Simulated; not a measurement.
# Al₂GaH₆N: a spread of methods and bases, part 2 of 2

Gaussian basis; the settings change from run to run. Earlier steps stand in the parts before.

### 7 CAM-B3LYP/STO-3G

This run has D3(BJ) dispersion.

Contents of in.yaml:

```yaml
crystal:
  periodic: [false, false, false]
  atoms:
    - {symbol: N, position_ang: [-1.687254, 0.389409, -0.920638]}
    - {symbol: Al, position_ang: [-0.146790, 0.082743, -0.084803]}
    - {symbol: Al, position_ang: [0.297647, -2.431968, 0.448416]}
    - {symbol: Ga, position_ang: [1.326003, 2.067063, 0.436844]}
    - {symbol: H, position_ang: [-2.346739, -0.332108, -1.167562]}
    - {symbol: H, position_ang: [-2.033999, 1.286756, -1.220434]}
    - {symbol: H, position_ang: [1.690209, -2.957433, 1.026925]}
    - {symbol: H, position_ang: [-0.818882, -3.552050, 0.213397]}
    - {symbol: H, position_ang: [1.284708, 2.835192, 1.821789]}
    - {symbol: H, position_ang: [2.435087, 2.612397, -0.553946]}
basis:
  gaussian: {orbitals: STO-3G}
hamiltonian: {xc: {name: CAM-B3LYP}, dispersion: d3bj}
output: {forces: true}
```

The run is started by

```sh
dft run in.yaml --threads 4 --pin off --events-out ev --progress --plain --max-ram 10444MiB
```

The log of the run, cut to the lines that bear on the results:

```text
Functional definition: CAM-B3LYP
  name "CAM-B3LYP"
  cite "Yanai, Tew & Handy, Chem. Phys. Lett. 393, 51 (2004) doi:10.1016/j.cplett.2004.06.011"
  cite "Iikura, Tsuneda, Yanai & Hirao, J. Chem. Phys. 115, 3540 (2001) doi:10.1063/1.1383587"
  cite "Becke, Phys. Rev. A 38, 3098 (1988) doi:10.1103/PhysRevA.38.3098"
  cite "Lee, Yang & Parr, Phys. Rev. B 37, 785 (1988) doi:10.1103/PhysRevB.37.785"
  cite "Vosko, Wilk & Nusair, Can. J. Phys. 58, 1200 (1980) doi:10.1139/p80-159"
[...]
  # Exact exchange under (alpha + beta erf(omega r))/r, Becke's under what is left of 1/r.
[...]
507 factors; integrals over basis functions are off by at most 1.4e-4 eV
219 factors; integrals over basis functions are off by at most 2.2e-6 eV
[...]
mean field -66363.11131899 eV, -2438.7993584404 hartree, gradient 8.0e-6 eV, S^2 0.000000; 6 other end points of the search recorded, 0 dependent functions left out
[...]
Atom 0 at    -1.687254     0.389409    -0.920638 Å, force     2.824901    -0.270319     1.489134 eV/Å
Atom 1 at    -0.146790     0.082743    -0.084803 Å, force    -0.091100    -1.705881     0.161281 eV/Å
Atom 2 at     0.297647    -2.431968     0.448416 Å, force    -0.069203     0.916036    -0.136414 eV/Å
Atom 3 at     1.326003     2.067063     0.436844 Å, force     0.911448     1.143304     0.323209 eV/Å
Atom 4 at    -2.346739    -0.332108    -1.167562 Å, force    -0.909679    -0.973697    -0.345715 eV/Å
Atom 5 at    -2.033999     1.286756    -1.220434 Å, force    -0.538124     1.244523    -0.437114 eV/Å
Atom 6 at     1.690209    -2.957433     1.026925 Å, force    -1.574611     0.583371    -0.657883 eV/Å
Atom 7 at    -0.818882    -3.552050     0.213397 Å, force     1.252704     1.286695     0.258368 eV/Å
Atom 8 at     1.284708     2.835192     1.821789 Å, force     0.196508    -1.322252    -2.587685 eV/Å
Atom 9 at     2.435087     2.612397    -0.553946 Å, force    -2.002844    -0.901780     1.932819 eV/Å
Dipole moment:    -0.334036    -0.267881    -0.143359 e Å
```

Run time: 3.1 s. Hardware: 4 threads of Arm Neoverse V1, shared host.

Largest force 3.205 eV/Å, dipole 2.17 D.

### 8 RPA/ANO-RCC-VTZP

Set apart from the defaults: charge +1, multiplicity 2, coordinates scaled by 1.05, density fitting with def2-universal-jkfit.

Contents of in.yaml:

```yaml
crystal:
  periodic: [false, false, false]
  atoms:
    - {symbol: N, position_ang: [-1.771617, 0.408880, -0.966670]}
    - {symbol: Al, position_ang: [-0.154129, 0.086880, -0.089043]}
    - {symbol: Al, position_ang: [0.312529, -2.553567, 0.470837]}
    - {symbol: Ga, position_ang: [1.392303, 2.170416, 0.458687]}
    - {symbol: H, position_ang: [-2.464076, -0.348713, -1.225940]}
    - {symbol: H, position_ang: [-2.135699, 1.351094, -1.281456]}
    - {symbol: H, position_ang: [1.774719, -3.105305, 1.078272]}
    - {symbol: H, position_ang: [-0.859826, -3.729653, 0.224067]}
    - {symbol: H, position_ang: [1.348943, 2.976951, 1.912879]}
    - {symbol: H, position_ang: [2.556841, 2.743016, -0.581643]}
basis:
  gaussian: {orbitals: ANO-RCC-VTZP, fitting: {mean_field: def2-universal-jkfit}}
total_charge: 1
magnetization: {spin_polarized: true, initial_magnetization: 1}
hamiltonian: {xc: {name: PBE}}
correlation: {method: rpa}
```

Launched as before.

The log of the run, cut to the lines that bear on the results:

```text
Functional definition: PBE
  name "PBE"
  cite "Perdew, Burke & Ernzerhof, Phys. Rev. Lett. 77, 3865 (1996) doi:10.1103/PhysRevLett.77.3865"
  parent pbe
[...]
707 factors; integrals over basis functions are off by at most 9.9e-1 eV
[...]
mean field -67678.90596756 eV, -2487.1539198977 hartree, gradient 5.0e-6 eV, S^2 0.755614; 6 other end points of the search recorded, 0 dependent functions left out
20 core orbitals not correlated: weight in the atoms' cores, before any rotation towards them, 1.000 or more for the frozen orbitals, at most 0.000 for the correlated occupied ones
reference -67608.55978792 eV, -2484.5687454784 hartree; 15, 14 occupied and 190, 191 virtual orbitals, 707 factors
Total energy: -67643.73126684 eV, -2485.8612734886 hartree
Relativity: scalar
```

It took 29 s on 4 threads of Arm Neoverse V1, shared host; peak memory 0.75 GiB.

⟨S²⟩ 0.756.

### 9 wB97X-V/def2-mTZVPP

Set apart from the defaults: density fitting with def2-universal-jkfit.

Contents of in.yaml:

```yaml
crystal:
  periodic: [false, false, false]
  atoms:
    - {symbol: N, position_ang: [-1.687254, 0.389409, -0.920638]}
    - {symbol: Al, position_ang: [-0.146790, 0.082743, -0.084803]}
    - {symbol: Al, position_ang: [0.297647, -2.431968, 0.448416]}
    - {symbol: Ga, position_ang: [1.326003, 2.067063, 0.436844]}
    - {symbol: H, position_ang: [-2.346739, -0.332108, -1.167562]}
    - {symbol: H, position_ang: [-2.033999, 1.286756, -1.220434]}
    - {symbol: H, position_ang: [1.690209, -2.957433, 1.026925]}
    - {symbol: H, position_ang: [-0.818882, -3.552050, 0.213397]}
    - {symbol: H, position_ang: [1.284708, 2.835192, 1.821789]}
    - {symbol: H, position_ang: [2.435087, 2.612397, -0.553946]}
basis:
  gaussian: {orbitals: def2-mTZVPP, fitting: {mean_field: def2-universal-jkfit}}
hamiltonian: {xc: {name: wB97X-V}}
```

Same command.

The log of the run, cut to the lines that bear on the results:

```text
Functional definition: wB97X-V
  name "wB97X-V"
  cite "Mardirossian & Head-Gordon, Phys. Chem. Chem. Phys. 16, 9904 (2014) doi:10.1039/C3CP54374A"
  cite "Becke, J. Chem. Phys. 107, 8554 (1997) doi:10.1063/1.475007"
  cite "Vydrov & Van Voorhis, J. Chem. Phys. 133, 244103 (2010) doi:10.1063/1.3521275"
[...]
      + integral(e_c_pw_opposite_spin*poly(b97_u_opposite, cos0, cos1)) + vv10(b, c)
707 factors; integrals over basis functions are off by at most 4.0e-1 eV
707 factors; integrals over basis functions are off by at most 1.9e-6 eV
[...]
mean field -67152.70946893 eV, -2467.8165552420 hartree, gradient 2.8e-5 eV, S^2 0.000000; 0 other end points of the search recorded, 0 dependent functions left out
reference -67152.70946605 eV, -2467.8165551359 hartree; 35, 35 occupied and 99, 99 virtual orbitals, 707 factors
Total energy: -67152.70946605 eV, -2467.8165551359 hartree
```

Wall time 4.5 s (4 threads of Arm Neoverse V1, shared host); peak memory 0.43 GiB.

### 10 SPW92/x2c-TZVPPall

Options: atoms shaken by 0.08 Å.

Contents of in.yaml:

```yaml
crystal:
  periodic: [false, false, false]
  atoms:
    - {symbol: N, position_ang: [-1.677536, 0.257011, -1.041452]}
    - {symbol: Al, position_ang: [-0.139214, 0.099753, -0.155909]}
    - {symbol: Al, position_ang: [0.103189, -2.522908, 0.393040]}
    - {symbol: Ga, position_ang: [1.248322, 2.077303, 0.565086]}
    - {symbol: H, position_ang: [-2.322421, -0.353599, -0.980295]}
    - {symbol: H, position_ang: [-2.097476, 1.332006, -1.235121]}
    - {symbol: H, position_ang: [1.674762, -2.999008, 0.864672]}
    - {symbol: H, position_ang: [-0.823123, -3.519152, 0.183036]}
    - {symbol: H, position_ang: [1.372805, 2.812768, 1.690353]}
    - {symbol: H, position_ang: [2.528435, 2.578364, -0.640212]}
basis:
  gaussian: {orbitals: x2c-TZVPPall}
hamiltonian: {xc: {name: SPW92}}
output: {forces: true}
```

Launched as before.

The log of the run, cut to the lines that bear on the results:

```text
Functional definition: SPW92
  name "SPW92"
  cite "Dirac, Proc. Camb. Phil. Soc. 26, 376 (1930) doi:10.1017/S0305004100016108"
  cite "Slater, Phys. Rev. 81, 385 (1951) doi:10.1103/PhysRev.81.385"
  cite "Perdew & Wang, Phys. Rev. B 45, 13244 (1992) doi:10.1103/PhysRevB.45.13244"
[...]
1405 factors; their error is unknown
[...]
mean field -67543.76009060 eV, -2482.1874005246 hartree, gradient 4.0e-5 eV, S^2 0.000000; 0 other end points of the search recorded, 0 dependent functions left out
[...]
reference -67543.76014574 eV, -2482.1874025510 hartree; 35, 35 occupied and 212, 212 virtual orbitals, 1405 factors
Total energy: -67543.76014574 eV, -2482.1874025510 hartree
Relativity: scalar
Atom 0 at    -1.677536     0.257011    -1.041452 Å, force     5.093401     9.845970    -0.825378 eV/Å
Atom 1 at    -0.139214     0.099753    -0.155909 Å, force    -0.061258    -0.436064     0.386451 eV/Å
Atom 2 at     0.103189    -2.522908     0.393040 Å, force     4.180075     3.435696     0.680408 eV/Å
Atom 3 at     1.248322     2.077303     0.565086 Å, force     0.830604    -2.173473    -5.214649 eV/Å
Atom 4 at    -2.322421    -0.353599    -0.980295 Å, force    -6.294291    -5.684218     0.278910 eV/Å
Atom 5 at    -2.097476     1.332006    -1.235121 Å, force     1.204833    -3.874898     0.524678 eV/Å
Atom 6 at     1.674762    -2.999008     0.864672 Å, force    -0.955502     0.149899    -0.189920 eV/Å
Atom 7 at    -0.823123    -3.519152     0.183036 Å, force    -2.998544    -3.095374    -0.590358 eV/Å
Atom 8 at     1.372805     2.812768     1.690353 Å, force     0.309133     2.353028     3.757090 eV/Å
Atom 9 at     2.528435     2.578364    -0.640212 Å, force    -1.308452    -0.520568     1.192767 eV/Å
Dipole moment:    -0.558910     0.060490     0.082869 e Å
```

Wall time 2.1 s (4 threads of Arm Neoverse V1, shared host); peak memory 0.34 GiB.

Largest force 11.116 eV/Å, dipole 2.73 D.

### 11 The runs in one table

```
              level  charge  multiplicity  geometry  functions  energy (eV)   time
   rPW86-PBE/6-31G*       0             1   relaxed        100   -67191.303  3.3 s
   PBE-QIDH/pcseg-2       0             1   relaxed        225   -67565.693    6 s
  RPBE/x2c-TZVPPall       0             1   relaxed        247   -67701.895    3 s
    r2SCANh/pcseg-2       0             1    scaled        225   -67156.196  4.7 s
   PBE/ANO-RCC-VTZP       1             2   relaxed        225   -67679.179   88 s
   CAM-B3LYP/STO-3G       0             1   relaxed         47   -66363.289  3.1 s
   RPA/ANO-RCC-VTZP       1             2    scaled        225   -67643.731   29 s
wB97X-V/def2-mTZVPP       0             1   relaxed        134   -67152.709  4.5 s
 SPW92/x2c-TZVPPall       0             1    shaken        247   -67543.760  2.1 s
```

### 12 Results

The summary covers parts 1 to 2.

| quantity | value |
| --- | --- |
| runs | 9 |
| quickest | SPW92/x2c-TZVPPall, 2.1 s |
| slowest | PBE/ANO-RCC-VTZP, 88 s |
| spread of total energies, same state and geometry | 1338.6 eV |
| dipole, same state and geometry | 1.98 to 2.30 D |

**Reading.** PBE/ANO-RCC-VTZP took 41 times as long as SPW92/x2c-TZVPPall. The jobs differ in tasks and options as well as level. Total energies at one charge and spin differ by 1339 eV between levels, so only differences within one level mean anything. Some of these runs are scalar-relativistic and others not, which shifts the totals of all-electron atoms past neon by several eV an atom and more; core potentials, where a basis has them, take the core out of the total altogether. At the PBE0-D4/def2-TZVP geometry and in the same state, the sound runs without point charges leave forces up to 3.20 eV/Å (CAM-B3LYP/STO-3G), against 11.1 eV/Å where the atoms were moved. At that geometry and state the dipole changes by 16 % between the lowest and highest value.
